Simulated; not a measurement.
# GaH7O3Si2: one molecule under many settings, part 2 of 2

Gaussian basis; the settings change from run to run. Earlier steps stand in the parts before.

## 7. revPBE/cc-pVTZ

Set apart from the defaults: atoms shaken by 0.03 Å, a grid of angular degree 47, D3(BJ) with three-body dispersion, the search for lower states set to off.

Contents of in.yaml:

```yaml
crystal:
  periodic: [false, false, false]
  atoms:
    - {symbol: O, position_ang: [1.273687, 2.062129, -2.244257]}
    - {symbol: Ga, position_ang: [0.629126, 0.971249, -1.046493]}
    - {symbol: O, position_ang: [1.702968, 0.304551, 0.201726]}
    - {symbol: Si, position_ang: [1.711195, -0.769301, 1.398436]}
    - {symbol: O, position_ang: [-1.132791, 0.533109, -1.041119]}
    - {symbol: Si, position_ang: [-2.174028, -0.291692, -0.187573]}
    - {symbol: H, position_ang: [0.622729, 2.435240, -2.878588]}
    - {symbol: H, position_ang: [0.673197, -1.917239, 1.148302]}
    - {symbol: H, position_ang: [3.036026, -1.357043, 1.574083]}
    - {symbol: H, position_ang: [1.249870, -0.185063, 2.670123]}
    - {symbol: H, position_ang: [-3.526050, 0.240461, -0.343937]}
    - {symbol: H, position_ang: [-2.201712, -1.721625, -0.569592]}
    - {symbol: H, position_ang: [-1.822038, -0.231985, 1.296640]}
basis:
  gaussian: {orbitals: cc-pVTZ, final_grid: {core_spheres: 20, valence_spheres: 16, degree: 47}}
hamiltonian: {xc: {name: revPBE}, dispersion: d3bjatm}
scf: {lower_state_search: off}
```

Started as:

```bash
$ dft run in.yaml --threads 4 --pin off --events-out ev --progress --plain --max-ram 11315MiB
```

Log:

```text
Functional definition: revPBE
  name "revPBE"
  cite "Zhang & Yang, Phys. Rev. Lett. 80, 890 (1998) doi:10.1103/PhysRevLett.80.890"
  cite "Perdew, Burke & Ernzerhof, Phys. Rev. Lett. 77, 3865 (1996) doi:10.1103/PhysRevLett.77.3865"
  parameter kappa = 1.245
  parameter beta = 0.06672455060314922
  exchange = pbe_x(kappa = kappa, mu = beta*pi^2/3)
  correlation = pbe_c(beta = beta)
these checks for a lower state are left out or cut short: stability, starts, cluster_reference, orbital_swaps, neighbouring_geometries, increment
1834 factors; their error is unknown
mean field evaluation 1: about -74366.5608 eV, gradient 1.1e2 eV
mean field evaluation 2: about -74262.8590 eV, gradient 2.4e2 eV
mean field evaluation 4: about -74386.2738 eV, gradient 1.9e1 eV
mean field evaluation 8: about -74386.8872 eV, gradient 3.7e-1 eV
mean field evaluation 16: about -74386.8217 eV, gradient 2.4e-3 eV
mean field -74386.82168775 eV, -2733.6652758260 hartree, gradient 8.1e-6 eV, S^2 0.000000; 0 other end points of the search recorded, 0 dependent functions left out
reference -74386.82175893 eV, -2733.6652784420 hartree; 45, 45 occupied and 254, 254 virtual orbitals, 1834 factors
Total energy: -74387.47600026 eV, -2733.6893213674 hartree
Checks for a lower state left out: stability, starts, cluster_reference, orbital_swaps, neighbouring_geometries, increment
```

It took 3.5 s on 4 threads of Arm Neoverse V1, shared host; peak memory 0.5 GiB.

## 8. B2PLYP/aug-cc-pVTZ

Contents of in.yaml:

```yaml
crystal:
  periodic: [false, false, false]
  atoms:
    - {symbol: O, position_ang: [1.266773, 2.088548, -2.213752]}
    - {symbol: Ga, position_ang: [0.613349, 0.969579, -1.018325]}
    - {symbol: O, position_ang: [1.698473, 0.283858, 0.183973]}
    - {symbol: Si, position_ang: [1.663958, -0.809848, 1.398570]}
    - {symbol: O, position_ang: [-1.106930, 0.556567, -1.043280]}
    - {symbol: Si, position_ang: [-2.173848, -0.311777, -0.158159]}
    - {symbol: H, position_ang: [0.596810, 2.411232, -2.821416]}
    - {symbol: H, position_ang: [0.719866, -1.920177, 1.087308]}
    - {symbol: H, position_ang: [3.028089, -1.369088, 1.572436]}
    - {symbol: H, position_ang: [1.230658, -0.166510, 2.667484]}
    - {symbol: H, position_ang: [-3.529449, 0.262501, -0.353769]}
    - {symbol: H, position_ang: [-2.177901, -1.734438, -0.591710]}
    - {symbol: H, position_ang: [-1.829829, -0.260469, 1.290630]}
basis:
  gaussian: {orbitals: aug-cc-pVTZ}
hamiltonian: {xc: {name: B2PLYP}}
```

The command is unchanged.

Log:

```text
Functional definition: B2PLYP
  name "B2PLYP"
  cite "Grimme, J. Chem. Phys. 124, 034108 (2006) doi:10.1063/1.2148954"
  cite "Becke, Phys. Rev. A 38, 3098 (1988) doi:10.1103/PhysRevA.38.3098"
  cite "Lee, Yang & Parr, Phys. Rev. B 37, 785 (1988) doi:10.1103/PhysRevB.37.785"
  parameter a = 0.53
  parameter c = 0.27
  exchange = (1 - a)*b88_x + a*exact_x
  correlation = (1 - c)*lyp_c + c*(mp2_os + mp2_ss)
2647 factors; integrals over basis functions are off by at most 1.4e-3 eV
mean field evaluation 1: about -74354.3916 eV, gradient 8.6e1 eV
mean field evaluation 2: about -74354.5337 eV, gradient 8.6e1 eV
mean field evaluation 4: about -74366.1805 eV, gradient 4.9e0 eV
mean field evaluation 8: about -74366.2361 eV, gradient 6.3e-1 eV
mean field evaluation 16: about -74366.2372 eV, gradient 2.6e-4 eV
mean field -74366.23718633 eV, -2732.9088093516 hartree, gradient 3.8e-6 eV, S^2 0.000000; 0 other end points of the search recorded, 0 dependent functions left out
22 core orbitals not correlated: weight in the atoms' cores, before any rotation towards them, 1.000 or more for the frozen orbitals, at most 0.000 for the correlated occupied ones
reference -74366.23742662 eV, -2732.9088181822 hartree; 23, 23 occupied and 413, 413 virtual orbitals, 2647 factors
second order -38.49635197 eV of doubles, -0.00000000 eV of singles
Total energy: -74376.63144165 eV, -2733.2907911893 hartree
```

It took 35 s on 4 threads of Arm Neoverse V1, shared host; peak memory 3.1 GiB.

## 9. rPW86-PBE/STO-3G

This run has charge +1, multiplicity 2, atoms shaken by 0.15 Å.

Contents of in.yaml:

```yaml
crystal:
  periodic: [false, false, false]
  atoms:
    - {symbol: O, position_ang: [0.799053, 2.111158, -1.995088]}
    - {symbol: Ga, position_ang: [0.823310, 1.041638, -1.146828]}
    - {symbol: O, position_ang: [1.734927, 0.344505, -0.035328]}
    - {symbol: Si, position_ang: [1.698456, -0.951436, 1.269518]}
    - {symbol: O, position_ang: [-1.072174, 0.636090, -0.997710]}
    - {symbol: Si, position_ang: [-2.000313, -0.448023, -0.156455]}
    - {symbol: H, position_ang: [0.606778, 2.689825, -2.810842]}
    - {symbol: H, position_ang: [0.653425, -2.029827, 0.822363]}
    - {symbol: H, position_ang: [3.279868, -1.251753, 1.931736]}
    - {symbol: H, position_ang: [1.465234, -0.179666, 2.642984]}
    - {symbol: H, position_ang: [-3.393394, 0.366926, -0.319596]}
    - {symbol: H, position_ang: [-1.954416, -1.796655, -0.610697]}
    - {symbol: H, position_ang: [-1.625210, -0.363507, 1.659985]}
basis:
  gaussian: {orbitals: STO-3G}
total_charge: 1
magnetization: {spin_polarized: true, initial_magnetization: 1}
hamiltonian: {xc: {name: rPW86-PBE}}
```

Launched as before.

Log:

```text
Functional definition: rPW86-PBE
  name "rPW86-PBE"
  cite "Murray, Lee & Langreth, J. Chem. Theory Comput. 5, 2754 (2009) doi:10.1021/ct900365q"
  cite "Perdew, Burke & Ernzerhof, Phys. Rev. Lett. 77, 3865 (1996) doi:10.1103/PhysRevLett.77.3865"
  parent pbe
  exchange = rpw86_x
  correlation = pbe_c
697 factors; integrals over basis functions are off by at most 7.5e-5 eV
mean field evaluation 1: about -72388.8463 eV, gradient 2.7e2 eV
mean field evaluation 2: about -72994.0203 eV, gradient 9.5e1 eV
mean field evaluation 4: about -71961.2487 eV, gradient 1.6e2 eV
mean field evaluation 8: about -73523.4468 eV, gradient 4.9e1 eV
mean field evaluation 16: about -73546.4077 eV, gradient 2.9e0 eV
mean field evaluation 32: about -73546.1935 eV, gradient 3.9e0 eV
mean field -73546.47121044 eV, -2702.7829653949 hartree, gradient 2.4e-5 eV, S^2 0.754916; 6 other end points of the search recorded, 0 dependent functions left out
reference -73546.47131204 eV, -2702.7829691287 hartree; 45, 44 occupied and 13, 14 virtual orbitals, 697 factors
Total energy: -73546.47131204 eV, -2702.7829691287 hartree
```

Run time: 7 s. Hardware: 4 threads of Arm Neoverse V1, shared host; peak memory 0.31 GiB.

⟨S²⟩ 0.755.

## 10. PBE-QIDH/6-31G

Options: density fitting with def2-universal-jkfit, finite nuclei, the search for lower states set to light.

Contents of in.yaml:

```yaml
crystal:
  periodic: [false, false, false]
  atoms:
    - {symbol: O, position_ang: [1.266773, 2.088548, -2.213752]}
    - {symbol: Ga, position_ang: [0.613349, 0.969579, -1.018325]}
    - {symbol: O, position_ang: [1.698473, 0.283858, 0.183973]}
    - {symbol: Si, position_ang: [1.663958, -0.809848, 1.398570]}
    - {symbol: O, position_ang: [-1.106930, 0.556567, -1.043280]}
    - {symbol: Si, position_ang: [-2.173848, -0.311777, -0.158159]}
    - {symbol: H, position_ang: [0.596810, 2.411232, -2.821416]}
    - {symbol: H, position_ang: [0.719866, -1.920177, 1.087308]}
    - {symbol: H, position_ang: [3.028089, -1.369088, 1.572436]}
    - {symbol: H, position_ang: [1.230658, -0.166510, 2.667484]}
    - {symbol: H, position_ang: [-3.529449, 0.262501, -0.353769]}
    - {symbol: H, position_ang: [-2.177901, -1.734438, -0.591710]}
    - {symbol: H, position_ang: [-1.829829, -0.260469, 1.290630]}
basis:
  gaussian: {orbitals: 6-31G, fitting: {mean_field: def2-universal-jkfit}, nuclear_model: gaussian}
hamiltonian: {xc: {name: PBE-QIDH}}
scf: {lower_state_search: light}
output: {forces: true}
```

Same command.

Log:

```text
Functional definition: PBE-QIDH
  name "PBE-QIDH"
  cite "Brémond, Sancho-García, Pérez-Jiménez & Adamo, J. Chem. Phys. 141, 031101 (2014) doi:10.1063/1.4890314"
  cite "Perdew, Burke & Ernzerhof, Phys. Rev. Lett. 77, 3865 (1996) doi:10.1103/PhysRevLett.77.3865"
  parameter a = 3^(-1/3)
  parameter c = 1/3
  exchange = (1 - a)*pbe_x + a*exact_x
  correlation = (1 - c)*pbe_c + c*(mp2_os + mp2_ss)
879 factors; integrals over basis functions are off by at most 7.7e-2 eV
mean field evaluation 1: about -74322.8638 eV, gradient 6.7e1 eV
mean field evaluation 2: about -74322.8644 eV, gradient 6.7e1 eV
mean field evaluation 4: about -74330.8396 eV, gradient 2.6e0 eV
mean field evaluation 8: about -74330.8559 eV, gradient 9.6e-2 eV
mean field evaluation 16: about -74330.8560 eV, gradient 2.4e-6 eV
mean field -74330.85596347 eV, -2731.6085733936 hartree, gradient 2.4e-6 eV, S^2 0.000000; 0 other end points of the search recorded, 0 dependent functions left out
22 core orbitals not correlated: weight in the atoms' cores, before any rotation towards them, 1.000 or more for the frozen orbitals, at most 0.000 for the correlated occupied ones
reference -74330.85598180 eV, -2731.6085740675 hartree; 23, 23 occupied and 51, 51 virtual orbitals, 879 factors
second order -21.49173531 eV of doubles, -0.00000000 eV of singles
the calculation of the forces begins
Total energy: -74338.01989357 eV, -2731.8718429691 hartree
Atom 0 at     1.266773     2.088548    -2.213752 Å, force    -0.198805    -0.118688     0.089232 eV/Å
Atom 1 at     0.613349     0.969579    -1.018325 Å, force     0.438927     0.051044     0.082843 eV/Å
Atom 2 at     1.698473     0.283858     0.183973 Å, force    -0.671736     1.518828    -1.967012 eV/Å
Atom 3 at     1.663958    -0.809848     1.398570 Å, force     0.483562    -1.446878     1.830199 eV/Å
Atom 4 at    -1.106930     0.556567    -1.043280 Å, force     2.132215     1.213893    -0.985848 eV/Å
Atom 5 at    -2.173848    -0.311777    -0.158159 Å, force    -1.896671    -1.134022     0.946865 eV/Å
Atom 6 at     0.596810     2.411232    -2.821416 Å, force     0.010000     0.424660    -0.533478 eV/Å
Atom 7 at     0.719866    -1.920177     1.087308 Å, force    -0.182679    -0.207428    -0.036287 eV/Å
Atom 8 at     3.028089    -1.369088     1.572436 Å, force     0.150380    -0.141747     0.075484 eV/Å
Atom 9 at     1.230658    -0.166510     2.667484 Å, force    -0.104031     0.054767     0.223873 eV/Å
Atom 10 at    -3.529449     0.262501    -0.353769 Å, force    -0.212065     0.036619     0.035964 eV/Å
Atom 11 at    -2.177901    -1.734438    -0.591710 Å, force    -0.005539    -0.243251    -0.018738 eV/Å
Atom 12 at    -1.829829    -0.260469     1.290630 Å, force     0.056442    -0.007797     0.256904 eV/Å
Dipole moment:    -0.466067    -0.204110     0.108749 e Å
```

It took 4.4 s on 4 threads of Arm Neoverse V1, shared host.

Largest force 2.644 eV/Å, dipole 2.50 D.

## 11. The runs in one table

```csv
level,charge,multiplicity,geometry,functions,energy (eV),time
B2PLYP/def2-mTZVPP,0,1,shaken,197,-74366.399,4.5 s
r2SCANh/x2c-TZVPPall,0,1,relaxed,323,-74944.981,11 s
revPBE0/aug-cc-pVTZ,0,1,relaxed,458,-74387.412,15 s
wB97M-V/6-31G,0,1,relaxed,96,-74372.103,65 s
PBEsol/STO-3G,0,1,relaxed,58,-73392.470,1.1 s
revPBE/cc-pVTZ,0,1,shaken,299,-74387.476,3.5 s
B2PLYP/aug-cc-pVTZ,0,1,relaxed,458,-74376.631,35 s
rPW86-PBE/STO-3G,1,2,shaken,58,-73546.471,7 s
PBE-QIDH/6-31G,0,1,relaxed,96,-74338.020,4.4 s
```

## 12. What came out

The summary covers parts 1 to 2.

```
                                         quantity                 value
                                             runs                     9
                                         quickest  PBEsol/STO-3G, 1.1 s
                                          slowest   wB97M-V/6-31G, 65 s
spread of total energies, same state and geometry             1552.5 eV
                  dipole, same state and geometry        2.39 to 2.50 D
```

In words: wB97M-V/6-31G took 62 times as long as PBEsol/STO-3G. The jobs differ in tasks and options as well as level. The totals spread over 1553 eV; they can't be compared across methods or bases. Some of these runs are scalar-relativistic and others not, which shifts the totals of all-electron atoms past neon by several eV an atom and more; core potentials, where a basis has them, take the core out of the total altogether. At the PBE0-D4/def2-TZVP geometry and in the same state, the sound runs without point charges leave forces up to 2.73 eV/Å (wB97M-V/6-31G).
